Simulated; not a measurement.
# W₃N₄: energy over two strains, part 4 of 4

A grid of calculations on W3N4 (Pm-3m, No. 221; 7 atoms in the cell), to see where the energy is lowest and how it rises around there.

DFT PBEsol, scalar-relativistic, plane waves, PAW.

### Step 12. Grid point (0.0 %, −1.75 %)

The input, input.yaml:

```yaml
crystal:
  lattice:
    - [4.1802152799, 0.0, 0.0]
    - [0.0, 4.1802152799, 0.0]
    - [0.0, 0.0, 4.1070615125]
  atoms:
    - { symbol: W, position: [0.5, 0.5, 0.0] }
    - { symbol: W, position: [0.0, 0.5, 0.5] }
    - { symbol: W, position: [0.5, 0.0, 0.5] }
    - { symbol: "N", position: [0.5, 0.5, 0.5] }
    - { symbol: "N", position: [0.5, 0.0, 0.0] }
    - { symbol: "N", position: [0.0, 0.5, 0.0] }
    - { symbol: "N", position: [0.0, 0.0, 0.5] }
basis:
  ecutwfc: 520.0
kpoints:
  mp_grid: { grid: [10, 10, 10] }
hamiltonian:
  xc: pbesol
  pseudopotentials: { kind: paw, paw: { folder: soft_1 } }
scf:
  occupations: { method: gaussian, width: 0.15 }
output:
  forces: true
  stress: true
  eigenvalues: true
  write_density: true
  write_potential: true
  elf: true
  volumetric_format: npy
```

On the command line:

```bash
$ dft run input.yaml --threads 4 --pin off --max-ram 8192MiB --backend cpu --events-out ev --progress --plain --runs-dir out
```

The program printed, shortened:

```text
[...]
SCF converged after 9 iterations
Free energy (F): -32288.229922 eV
[...]
E sigma→0 (E₀):  -32288.215251 eV
Entropy (-TS):   -0.029342 eV (-4.192 meV/atom)
Fermi energy:    19.532521 eV
[...]
--- Forces (eV/Å), atoms counted from 1 ---
  atom   1  W     -0.00000000    -0.00000000    -0.00000000
  atom   2  W      0.00000000     0.00000000     0.00000000
  atom   3  W      0.00000000    -0.00000000    -0.00000000
  atom   4  N     -0.00000000    -0.00000000    -0.00000000
  atom   5  N     -0.00000000    -0.00000000    -0.00000000
  atom   6  N      0.00000000     0.00000000     0.00000000
  atom   7  N      0.00000000     0.00000000     0.00000000
[...]
--- Stress (GPa, compression-positive) ---
        2.732349      -0.000000      -0.000000
       -0.000000       2.732349      -0.000000
       -0.000000      -0.000000      15.388674
  P = ⅓ Tr σ = 6.9511 GPa (69.511 kbar)
--- Band table (eV; the first three rows and the last of 126) ---
[...]
```

Run time: 18 s. Hardware: 4 threads of Arm Neoverse N1, shared host; peak memory 0.62 GiB.

Energy on the map's scale: 8 meV/atom.

### Step 13. Point (0.0 %, 1.75 %)

Edit input.yaml of step 12 so:

```diff
@@ -4,3 +4,3 @@
     - [0.0, 4.1802152799, 0.0]
-    - [0.0, 0.0, 4.1070615125]
+    - [0.0, 0.0, 4.2533690473]
   atoms:
@@ -26,5 +26 @@
   eigenvalues: true
-  write_density: true
-  write_potential: true
-  elf: true
-  volumetric_format: npy
```

On the command line:

```bash
$ dft run input.yaml --threads 4 --pin off --max-ram 8192MiB --backend cpu --events-out ev --progress --plain --runs-dir out
```

The program printed, shortened:

```text
[...]
SCF converged after 9 iterations
Free energy (F): -32288.236104 eV
[...]
E sigma→0 (E₀):  -32288.220489 eV
Entropy (-TS):   -0.031230 eV (-4.461 meV/atom)
Fermi energy:    18.715342 eV
[...]
--- Forces (eV/Å), atoms counted from 1 ---
  atom   1  W      0.00000000    -0.00000000    -0.00000000
  atom   2  W      0.00000000    -0.00000000     0.00000000
  atom   3  W      0.00000000    -0.00000000    -0.00000000
  atom   4  N      0.00000000    -0.00000000    -0.00000000
  atom   5  N     -0.00000000    -0.00000000    -0.00000000
  atom   6  N     -0.00000000     0.00000000     0.00000000
  atom   7  N      0.00000000     0.00000000     0.00000000
[...]
--- Stress (GPa, compression-positive) ---
       -3.113284      -0.000000      -0.000000
       -0.000000      -3.113284      -0.000000
       -0.000000      -0.000000     -12.304958
  P = ⅓ Tr σ = -6.1772 GPa (-61.772 kbar)
--- Band table (eV; the first three rows and the last of 126) ---
[...]
```

Wall time 15 s (4 threads of Arm Neoverse N1, shared host); peak memory 0.62 GiB.

That is 7 meV/atom from the zero.

### Step 14. Point (0.0 %, 5.25 %)

Edit input.yaml of step 13 so:

```diff
@@ -4,3 +4,3 @@
     - [0.0, 4.1802152799, 0.0]
-    - [0.0, 0.0, 4.2533690473]
+    - [0.0, 0.0, 4.3996765821]
   atoms:
```

On the command line:

```bash
$ dft run input.yaml --threads 4 --pin off --max-ram 8192MiB --backend cpu --events-out ev --progress --plain --runs-dir out
```

The program printed, shortened:

```text
Warning: <dir> the record states the generating functional pbe (its physics header spells it `PBE`), which answers neither for hamiltonian.xc's functional nor for the pbesol family's — results may be inconsistent (PPs are generated against a specific XC)
[...]
Warning: RAYON_NUM_THREADS=4 ignored (pool sized by the plan → 4); use --threads N
[...]
[... 4 set-up lines as earlier in the session ...]
[...]
  atom   1  W     -0.00000000    -0.00000000    -0.00000000
  atom   2  W      0.00000000     0.00000000     0.00000000
  atom   3  W      0.00000000    -0.00000000    -0.00000000
  atom   4  N      0.00000000    -0.00000000    -0.00000000
  atom   5  N     -0.00000000    -0.00000000    -0.00000000
  atom   6  N     -0.00000000     0.00000000     0.00000000
  atom   7  N      0.00000000     0.00000000     0.00000000
[...]
--- Stress (GPa, compression-positive) ---
       -8.311140      -0.000000      -0.000000
       -0.000000      -8.311140      -0.000000
       -0.000000      -0.000000     -29.214876
  P = ⅓ Tr σ = -15.2791 GPa (-152.791 kbar)
--- Band table (eV; the first three rows and the last of 126) ---
[...]
```

It took 15 s on 4 threads of Arm Neoverse N1, shared host; peak memory 0.64 GiB.

On the map this point reads 56 meV/atom.

### Step 15. All points together

45 points were computed, 36 more follow by symmetry. Energies in meV/atom, from the relaxed crystal:

```tsv
normal strain along z (%) ↓, engineering shear strain xz (%) →	−14.0	−10.5	−7.0	−3.5	0.0	3.5	7.0	10.5	14.0
7.00	119	109	101	95	93	95	101	109	119
5.25	83	73	65	59	56	59	65	73	83
3.50	56	45	36	30	27	30	36	45	56
1.75	38	26	17	11	7	11	17	26	38
0.00	34	20	11	4	0	4	11	20	34
−1.75	47	31	20	12	8	12	20	31	47
−3.50	80	63	50	40	37	40	50	63	80
−5.25	138	119	104	94	91	94	104	119	138
−7.00	227	205	188	177	174	177	188	205	227
```

The pressure (GPa) at each point:

| normal strain along z (%) ↓, engineering shear strain xz (%) → | −14.0 | −10.5 | −7.0 | −3.5 | 0.0 | 3.5 | 7.0 | 10.5 | 14.0 |
| --- | --- | --- | --- | --- | --- | --- | --- | --- | --- |
| 7.00 | −17.8 | −18.1 | −18.4 | −18.6 | −18.6 | −18.6 | −18.4 | −18.1 | −17.8 |
| 5.25 | −14.3 | −14.6 | −15.0 | −15.2 | −15.3 | −15.2 | −15.0 | −14.6 | −14.3 |
| 3.50 | −10.0 | −10.4 | −10.8 | −11.1 | −11.2 | −11.1 | −10.8 | −10.4 | −10.0 |
| 1.75 | −4.9 | −5.4 | −5.8 | −6.1 | −6.2 | −6.1 | −5.8 | −5.4 | −4.9 |
| 0.00 | 1.2 | 0.7 | 0.2 | 0.0 | −0.2 | 0.0 | 0.2 | 0.7 | 1.2 |
| −1.75 | 8.5 | 7.9 | 7.4 | 7.1 | 7.0 | 7.1 | 7.4 | 7.9 | 8.5 |
| −3.50 | 17.1 | 16.5 | 15.9 | 15.6 | 15.4 | 15.6 | 15.9 | 16.5 | 17.1 |
| −5.25 | 27.2 | 26.5 | 25.9 | 25.6 | 25.5 | 25.6 | 25.9 | 26.5 | 27.2 |
| −7.00 | 39.2 | 38.4 | 37.8 | 37.5 | 37.4 | 37.5 | 37.8 | 38.4 | 39.2 |

### Step 16. Results

This closing draws on all 4 parts. Changes of volume or cell count from the first structure of part 1.

| quantity | value |
| --- | --- |
| relaxed cell | a = 4.180 Å, b = 4.180 Å, c = 4.180 Å, α = 90.00°, β = 90.00°, γ = 90.00° |
| space group (0.01 Å) | Pm-3m (No. 221) |
| volume | 10.44 Å³/atom |
| lowest point | (0.0 %, 0.00 %), 0 meV/atom |
| highest computed point | (−14.0 %, −7.00 %), 227 meV/atom above the lowest |
| pressure (GPa) | −18.6 at (0.0 %, 7.00 %) to 39.2 at (−14.0 %, −7.00 %); −0.2 at the lowest point |
| time for all points | 23 min on 4 threads, shared host |

**Reading.** The relaxed volume is 4.3 % larger than at the start. The lowest computed point is at (0.0 %, 0.00 %), which is the relaxed crystal itself. No other kind of well shows on this grid. The highest computed point, (−14.0 %, −7.00 %), lies 227 meV/atom above the lowest. Round the minimum the two coordinates are nearly uncoupled. The runs treat W without spin-orbit coupling.
